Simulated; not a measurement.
# BeMg− (doublet): correlated methods under varied settings at distance Be1–Mg2 = 4.443 Å, part 2 of 2

Gaussian basis; the settings change from run to run.

## (7) BCCD(T) on UHF/x2c-TZVPPall

Contents of in.yaml:

```yaml
crystal:
  periodic: [false, false, false]
  atoms:
    - {symbol: Be, position_ang: [0.000000, 0.000000, 0.000000]}
    - {symbol: Mg, position_ang: [0.000000, 0.000000, 4.443000]}
basis:
  gaussian: {orbitals: x2c-TZVPPall}
total_charge: -1
magnetization: {spin_polarized: true, initial_magnetization: 1}
correlation: {method: bccd_t, electrons: valence}
```

Run with:

```sh
$ dft run in.yaml --threads 1 --pin off --events-out ev --progress --plain --max-ram 2393MiB
```

Output:

```text
Functional definition: HF
  name "HF"
  cite "Fock, Z. Phys. 61, 126 (1930) doi:10.1007/BF01340294"
  parent pbe
  exchange = exact_x
  correlation = 0
436 factors; integrals over basis functions are off by at most 4.1e-4 eV
mean field evaluation 1: about -5835.4157 eV, gradient 3.2e0 eV
mean field evaluation 2: about -5835.4231 eV, gradient 3.2e0 eV
mean field evaluation 4: about -5835.8738 eV, gradient 9.1e-1 eV
mean field evaluation 8: about -5835.9411 eV, gradient 2.2e-1 eV
mean field evaluation 16: about -5835.9473 eV, gradient 2.4e-6 eV
mean field evaluation 32: about -5835.9484 eV, gradient 3.2e-6 eV
mean field evaluation 64: about -5835.9420 eV, gradient 5.7e-2 eV
mean field evaluation 96: about -5835.6019 eV, gradient 1.1e-4 eV
mean field evaluation 128: about -5835.9481 eV, gradient 2.2e-2 eV
mean field evaluation 160: about -5835.9214 eV, gradient 3.7e-1 eV
mean field evaluation 192: about -5835.9482 eV, gradient 2.0e-2 eV
mean field evaluation 224: about -5835.5891 eV, gradient 2.8e-1 eV
mean field evaluation 256: about -5835.5348 eV, gradient 1.2e-1 eV
mean field evaluation 288: about -5835.5461 eV, gradient 1.4e-1 eV
mean field evaluation 320: about -5835.5258 eV, gradient 1.6e-1 eV
mean field evaluation 352: about -5835.5284 eV, gradient 7.7e-2 eV
mean field evaluation 384: about -5835.5689 eV, gradient 3.3e-1 eV
mean field evaluation 416: about -5835.5925 eV, gradient 8.5e-3 eV
mean field evaluation 448: about -5835.5925 eV, gradient 6.6e-2 eV
mean field evaluation 480: about -5835.5922 eV, gradient 1.3e-2 eV
mean field evaluation 512: about -5835.6019 eV, gradient 2.6e-3 eV
mean field evaluation 544: about -5833.8333 eV, gradient 1.3e0 eV
mean field evaluation 576: about -5833.9198 eV, gradient 1.0e-2 eV
mean field evaluation 608: about -5833.6933 eV, gradient 4.6e-2 eV
mean field evaluation 640: about -5833.6945 eV, gradient 2.0e-2 eV
mean field evaluation 672: about -5833.8637 eV, gradient 6.3e-2 eV
mean field evaluation 704: about -5833.6647 eV, gradient 2.3e-4 eV
mean field -5835.94836656 eV, -214.4671467233 hartree, gradient 4.3e-7 eV, S^2 0.873635; 20 other end points of the search recorded, 0 dependent functions left out
determinant -5835.94836656 eV, -214.4671467233 hartree, with singles and doubles -5843.67869310 eV, -214.7512309839 hartree
determinant -5835.60194854 eV, -214.4544160957 hartree, with singles and doubles -5843.35227228 eV, -214.7392352397 hartree
determinant -5834.55692100 eV, -214.4160120421 hartree, with singles and doubles -5842.15197911 eV, -214.6951252796 hartree
determinant -5833.91963664 eV, -214.3925922739 hartree, with singles and doubles -5840.85221987 eV, -214.6473600085 hartree
determinant -5833.69356854 eV, -214.3842844242 hartree, with singles and doubles -5841.15001081 eV, -214.6583036235 hartree
determinant -5833.66471237 eV, -214.3832239795 hartree, with singles and doubles -5841.40803345 eV, -214.6677857806 hartree
determinant -5835.94836656 eV, -214.4671467233 hartree, with singles and doubles -5843.68066023 eV, -214.7513032745 hartree
determinant -5835.60194854 eV, -214.4544160957 hartree, with singles and doubles -5843.35835322 eV, -214.7394587101 hartree
1 core orbitals not correlated: weight in the atoms' cores, before any rotation towards them, 1.000 or more for the frozen orbitals, at most 0.000 for the correlated occupied ones
reference -5835.94836656 eV, -214.4671467233 hartree; 8, 7 occupied and 42, 43 virtual orbitals, 436 factors
second order -6.69730439 eV of doubles, -0.00000000 eV of singles
cycle   1  -7.74238630 eV  change   -1.0e-2 eV  update   1.3e-2
cycle   2  -7.72765316 eV  change    1.5e-2 eV  update   6.9e-3
cycle   3  -7.72364788 eV  change    4.0e-3 eV  update   4.1e-3
cycle   4  -7.72375613 eV  change   -1.1e-4 eV  update   2.0e-3
cycle   5  -7.72476859 eV  change   -1.0e-3 eV  update   1.0e-3
cycle   6  -7.72513547 eV  change   -3.7e-4 eV  update   5.7e-4
cycle   7  -7.72511575 eV  change    2.0e-5 eV  update   3.6e-4
cycle   8  -7.72505819 eV  change    5.8e-5 eV  update   2.2e-4
cycle   9  -7.72497431 eV  change    8.4e-5 eV  update   1.4e-4
cycle  10  -7.72492105 eV  change    5.3e-5 eV  update   8.3e-5
cycle  11  -7.72492063 eV  change    4.2e-7 eV  update   5.7e-5
cycle  12  -7.72492605 eV  change   -5.4e-6 eV  update   4.0e-5
cycle  13  -7.72494345 eV  change   -1.7e-5 eV  update   2.9e-5
cycle  14  -7.72495047 eV  change   -7.0e-6 eV  update   2.3e-5
cycle  15  -7.72495047 eV  change  -1.3e-10 eV  update   1.9e-5
cycle  16  -7.72494952 eV  change    9.5e-7 eV  update   1.6e-5
perturbative correction -0.12847272 eV, -0.0047212854 hartree
Total energy: -5843.80178880 eV, -214.7557546674 hartree
Relativity: scalar
```

Wall time 20 s (1 thread of Arm Neoverse V1, shared host).

From the report: ⟨S²⟩ of the determinant 0.874 (pure doublet: 0.75); correlation -7.8534 eV; largest double amplitude 0.10.

## (8) MRCISD+Q(1,8)/def2-mTZVP

Contents of in.yaml:

```yaml
crystal:
  periodic: [false, false, false]
  atoms:
    - {symbol: Be, position_ang: [0.000000, 0.000000, 0.000000]}
    - {symbol: Mg, position_ang: [0.000000, 0.000000, 4.443000]}
basis:
  gaussian: {orbitals: def2-mTZVP}
total_charge: -1
magnetization: {spin_polarized: false, initial_magnetization: 1}
correlation: {method: fic_mrcisd_q, electrons: outside_noble_gas, active_space: {window: {electrons: 1, orbitals: 8}, states: [{multiplicity: 2, weights: [0.5, 1]}], root: 1}}
scf: {lower_state_search: full}
```

The command is unchanged.

Output:

```text
Functional definition: HF
  name "HF"
  cite "Fock, Z. Phys. 61, 126 (1930) doi:10.1007/BF01340294"
  parent pbe
  exchange = exact_x
  correlation = 0
476 factors; integrals over basis functions are off by at most 2.2e-7 eV
mean field evaluation 1: about -5825.7688 eV, gradient 3.4e0 eV
mean field evaluation 2: about -5825.7855 eV, gradient 3.2e0 eV
mean field evaluation 4: about -5826.5110 eV, gradient 2.0e0 eV
mean field evaluation 8: about -5827.0947 eV, gradient 2.6e-1 eV
mean field evaluation 16: about -5827.0795 eV, gradient 1.9e-6 eV
mean field evaluation 32: about -5826.9917 eV, gradient 8.9e-2 eV
mean field evaluation 64: about -5826.9840 eV, gradient 2.4e-3 eV
mean field -5827.07950570 eV, -214.1412220980 hartree, gradient 2.9e-6 eV, S^2 0.750000; 9 other end points of the search recorded, 0 dependent functions left out
reference -5827.07950570 eV, -214.1412220980 hartree; 9, 8 occupied and 16, 17 virtual orbitals, 476 factors
state -5827.07344388 eV, -214.1409993302 hartree
state -5826.98277174 eV, -214.1376671906 hartree
contracted CI cycle   1: correlation 0.00000000 eV, 0.0000000000 hartree, residual 5.07e0 eV
contracted CI cycle   2: correlation -1.39186301 eV, -0.0511500223 hartree, residual 1.81e0 eV
contracted CI cycle   3: correlation -1.51250820 eV, -0.0555836510 hartree, residual 7.56e-1 eV
contracted CI cycle   4: correlation -1.52398780 eV, -0.0560055188 hartree, residual 2.36e-1 eV
contracted CI cycle   5: correlation -1.52515045 eV, -0.0560482453 hartree, residual 5.56e-2 eV
contracted CI cycle   6: correlation -1.52526566 eV, -0.0560524792 hartree, residual 2.32e-2 eV
contracted CI cycle   7: correlation -1.52528085 eV, -0.0560530373 hartree, residual 9.25e-3 eV
contracted CI cycle   8: correlation -1.52528258 eV, -0.0560531009 hartree, residual 2.25e-3 eV
contracted CI cycle   9: correlation -1.52528271 eV, -0.0560531059 hartree, residual 8.19e-4 eV
state -5827.07344388 eV, -214.1409993302 hartree; corrected -5828.76788511 eV, -214.2032688969 hartree
contracted CI cycle   1: correlation 0.00000000 eV, 0.0000000000 hartree, residual 5.04e0 eV
contracted CI cycle   2: correlation -1.39278318 eV, -0.0511838377 hartree, residual 1.84e0 eV
contracted CI cycle   3: correlation -1.50836224 eV, -0.0554312900 hartree, residual 8.04e-1 eV
contracted CI cycle   4: correlation -1.51910555 eV, -0.0558260994 hartree, residual 2.85e-1 eV
contracted CI cycle   5: correlation -1.52019147 eV, -0.0558660063 hartree, residual 6.75e-2 eV
contracted CI cycle   6: correlation -1.52030185 eV, -0.0558700627 hartree, residual 1.98e-2 eV
contracted CI cycle   7: correlation -1.52031463 eV, -0.0558705321 hartree, residual 8.06e-3 eV
contracted CI cycle   8: correlation -1.52031595 eV, -0.0558705807 hartree, residual 2.16e-3 eV
contracted CI cycle   9: correlation -1.52031608 eV, -0.0558705853 hartree, residual 8.12e-4 eV
state -5826.98277174 eV, -214.1376671906 hartree; corrected -5828.67285124 eV, -214.1997764667 hartree
WARN: 6 active orbitals are nearly empty or full. The corrections depend on them more than the energy does, and are more stable in an active space without them
Total energy: -5828.67285124 eV, -214.1997764667 hartree
```

Wall time 1.8 s (1 thread of Arm Neoverse V1, shared host).

From the report: 4 determinants; active occupations (of the averaged states) 0.67, 0.33, 0.00, 0.00, 0.00, 0.00, 0.00, 0.00. The report marks this result as in doubt.

## (9) MRCISD+Q(relaxed)(5,3)/def2-mTZVP

Contents of in.yaml:

```yaml
crystal:
  periodic: [false, false, false]
  atoms:
    - {symbol: Be, position_ang: [0.000000, 0.000000, 0.000000]}
    - {symbol: Mg, position_ang: [0.000000, 0.000000, 4.443000]}
basis:
  gaussian: {orbitals: def2-mTZVP}
total_charge: -1
magnetization: {spin_polarized: false, initial_magnetization: 1}
correlation: {method: fic_mrcisd_q_relaxed, electrons: outside_noble_gas, active_space: {window: {electrons: 5, orbitals: 3}}}
```

Same command.

Output:

```text
Functional definition: HF
  name "HF"
  cite "Fock, Z. Phys. 61, 126 (1930) doi:10.1007/BF01340294"
  parent pbe
  exchange = exact_x
  correlation = 0
292 factors; integrals over basis functions are off by at most 3.5e-4 eV
mean field evaluation 1: about -5825.7705 eV, gradient 3.4e0 eV
mean field evaluation 2: about -5825.7853 eV, gradient 3.2e0 eV
mean field evaluation 4: about -5826.5114 eV, gradient 2.0e0 eV
mean field evaluation 8: about -5827.0953 eV, gradient 2.5e-1 eV
mean field evaluation 16: about -5827.0794 eV, gradient 2.3e-6 eV
mean field evaluation 32: about -5826.9916 eV, gradient 8.9e-2 eV
mean field evaluation 64: about -5826.9839 eV, gradient 1.2e-4 eV
mean field -5827.07942608 eV, -214.1412191721 hartree, gradient 2.3e-6 eV, S^2 0.750000; 9 other end points of the search recorded, 0 dependent functions left out
reference -5827.07942608 eV, -214.1412191721 hartree; 9, 8 occupied and 16, 17 virtual orbitals, 292 factors
state -5827.07942608 eV, -214.1412191721 hartree
contracted CI cycle   1: correlation 0.00000000 eV, 0.0000000000 hartree, residual 5.04e0 eV
contracted CI cycle   2: correlation -1.40900820 eV, -0.0517800963 hartree, residual 1.74e0 eV
contracted CI cycle   3: correlation -1.50418735 eV, -0.0552778655 hartree, residual 7.64e-1 eV
contracted CI cycle   4: correlation -1.51677490 eV, -0.0557404494 hartree, residual 2.14e-1 eV
contracted CI cycle   5: correlation -1.51912431 eV, -0.0558267888 hartree, residual 1.34e-1 eV
contracted CI cycle   6: correlation -1.51942856 eV, -0.0558379697 hartree, residual 4.36e-2 eV
contracted CI cycle   7: correlation -1.51947013 eV, -0.0558394972 hartree, residual 1.39e-2 eV
contracted CI cycle   8: correlation -1.51947535 eV, -0.0558396893 hartree, residual 6.78e-3 eV
contracted CI cycle   9: correlation -1.51947643 eV, -0.0558397290 hartree, residual 2.95e-3 eV
contracted CI cycle  10: correlation -1.51947667 eV, -0.0558397377 hartree, residual 1.60e-3 eV
contracted CI cycle  11: correlation -1.51947672 eV, -0.0558397396 hartree, residual 5.32e-4 eV
state -5827.07942608 eV, -214.1412191721 hartree; corrected -5828.76871115 eV, -214.2032992534 hartree
Total energy: -5828.76871115 eV, -214.2032992534 hartree
```

Wall time 0.42 s (1 thread of Arm Neoverse V1, shared host).

From the report: 3 determinants; active occupations 2.00, 2.00, 1.00.

## (10) CCSDT(Q)/B on UHF/def2-SVP

Contents of in.yaml:

```yaml
crystal:
  periodic: [false, false, false]
  atoms:
    - {symbol: Be, position_ang: [0.000000, 0.000000, 0.000000]}
    - {symbol: Mg, position_ang: [0.000000, 0.000000, 4.443000]}
basis:
  gaussian: {orbitals: def2-SVP}
total_charge: -1
magnetization: {spin_polarized: true, initial_magnetization: 1}
correlation: {method: ccsdt_q_b, electrons: valence}
scf: {lower_state_search: off}
```

Launched as before.

Output:

```text
Functional definition: HF
  name "HF"
  cite "Fock, Z. Phys. 61, 126 (1930) doi:10.1007/BF01340294"
  parent pbe
  exchange = exact_x
  correlation = 0
these checks for a lower state are left out or cut short: stability, starts, cluster_reference, orbital_swaps, neighbouring_geometries, increment
452 factors; integrals over basis functions are off by at most 1.2e-7 eV
mean field evaluation 1: about -5824.2336 eV, gradient 3.0e0 eV
mean field evaluation 2: about -5824.3805 eV, gradient 3.0e0 eV
mean field evaluation 4: about -5824.6709 eV, gradient 3.5e-1 eV
mean field evaluation 8: about -5824.6825 eV, gradient 1.4e-1 eV
mean field evaluation 16: about -5824.6955 eV, gradient 4.8e-2 eV
mean field evaluation 32: about -5824.7189 eV, gradient 1.4e-1 eV
mean field -5825.11376988 eV, -214.0689826391 hartree, gradient 2.0e-6 eV, S^2 0.871805; 0 other end points of the search recorded, 0 dependent functions left out
1 core orbitals not correlated: weight in the atoms' cores, before any rotation towards them, 1.000 or more for the frozen orbitals, at most 0.000 for the correlated occupied ones
reference -5825.11376988 eV, -214.0689826391 hartree; 8, 7 occupied and 18, 19 virtual orbitals, 452 factors
second order -1.33537984 eV of doubles, -0.00000000 eV of singles
cycle   1  -1.77409055 eV  change   -4.4e-1 eV  update   1.1e-1
cycle   2  -2.20244046 eV  change   -4.3e-1 eV  update   6.5e-2
cycle   3  -2.25601536 eV  change   -5.4e-2 eV  update   2.8e-2
cycle   4  -2.29934451 eV  change   -4.3e-2 eV  update   1.7e-2
cycle   5  -2.31146980 eV  change   -1.2e-2 eV  update   1.0e-2
cycle   6  -2.30550149 eV  change    6.0e-3 eV  update   5.0e-3
cycle   7  -2.31043065 eV  change   -4.9e-3 eV  update   3.1e-3
cycle   8  -2.31408270 eV  change   -3.7e-3 eV  update   1.9e-3
cycle   9  -2.31202789 eV  change    2.1e-3 eV  update   1.2e-3
cycle  10  -2.31224821 eV  change   -2.2e-4 eV  update   8.9e-4
cycle  11  -2.31198565 eV  change    2.6e-4 eV  update   6.8e-4
cycle  12  -2.31242952 eV  change   -4.4e-4 eV  update   4.9e-4
cycle  13  -2.31258515 eV  change   -1.6e-4 eV  update   3.6e-4
cycle  14  -2.31230794 eV  change    2.8e-4 eV  update   3.1e-4
cycle  15  -2.31226748 eV  change    4.0e-5 eV  update   2.5e-4
cycle  16  -2.31233041 eV  change   -6.3e-5 eV  update   2.1e-4
cycle  17  -2.31247253 eV  change   -1.4e-4 eV  update   1.7e-4
cycle  18  -2.31259894 eV  change   -1.3e-4 eV  update   1.3e-4
cycle  19  -2.31257940 eV  change    2.0e-5 eV  update   9.9e-5
cycle  20  -2.31246699 eV  change    1.1e-4 eV  update   6.5e-5
cycle  21  -2.31244480 eV  change    2.2e-5 eV  update   3.9e-5
cycle  22  -2.31242580 eV  change    1.9e-5 eV  update   2.7e-5
cycle  23  -2.31243492 eV  change   -9.1e-6 eV  update   2.0e-5
cycle  24  -2.31245672 eV  change   -2.2e-5 eV  update   1.3e-5
cycle  25  -2.31246044 eV  change   -3.7e-6 eV  update   7.6e-6
cycle  26  -2.31245935 eV  change    1.1e-6 eV  update   4.9e-6
cycle  27  -2.31245724 eV  change    2.1e-6 eV  update   3.9e-6
cycle  28  -2.31245503 eV  change    2.2e-6 eV  update   3.3e-6
cycle  29  -2.31245562 eV  change   -6.0e-7 eV  update   2.7e-6
cycle  30  -2.31245796 eV  change   -2.3e-6 eV  update   2.2e-6
cycle  31  -2.31245872 eV  change   -7.7e-7 eV  update   1.9e-6
cycle  32  -2.31245935 eV  change   -6.2e-7 eV  update   1.8e-6
perturbative correction -0.00222485 eV, -0.0000817617 hartree
Total energy: -5827.42845407 eV, -214.1540457143 hartree
Checks for a lower state left out: stability, starts, cluster_reference, orbital_swaps, neighbouring_geometries, increment
```

It took 14 s on 1 thread of Arm Neoverse V1, shared host; peak memory 0.31 GiB.

From the report: ⟨S²⟩ of the determinant 0.872 (pure doublet: 0.75); correlation -2.3147 eV; T1 0.041; largest double amplitude 0.12.

## (11) The runs in one table

 † marks a result that the program doubts.

| level | correlated | functions | energy (eV) | time |
| --- | --- | --- | --- | --- |
| BCCD on ROHF/6-31G | all | 22 | -5828.8454 | 2.4 s |
| CISDT/def2-SVP (beside a point charge, relativity set) | outside noble gas | 27 | -5833.5831 | 1.7 s |
| CCSDT on UHF/STO-3G | valence | 14 | -5747.7986 | 3 s |
| NEVPT4(SD)(5,7)/STO-3G | outside noble gas | 14 | -5747.2570 | 0.9 s |
| BCCD(T) on ROHF/cc-pVDZ (relativity set) | outside noble gas | 32 | -5837.4849 | 0.93 s |
| BCCD(T) on UHF/x2c-TZVPPall | valence | 51 | -5843.8018 | 20 s |
| MRCISD+Q(1,8)/def2-mTZVP (excited root 1 of an average) † | outside noble gas | 25 | -5828.6729 | 1.8 s |
| MRCISD+Q(relaxed)(5,3)/def2-mTZVP | outside noble gas | 25 | -5828.7687 | 0.42 s |
| CCSDT(Q)/B on UHF/def2-SVP | valence | 27 | -5827.4285 | 14 s |

## (12) Results

This closing draws on all 2 parts.

| quantity | value |
| --- | --- |
| runs | 9 |
| quickest | MRCISD+Q(relaxed)(5,3)/def2-mTZVP, 0.42 s |
| slowest | BCCD(T) on UHF/x2c-TZVPPall, 20 s |

**Reading.** Total energies in different bases, with other cores or another treatment of relativity can't be set against each other. BCCD(T) on UHF/x2c-TZVPPall took 47 times as long as MRCISD+Q(relaxed)(5,3)/def2-mTZVP; the jobs differ in more than the method.
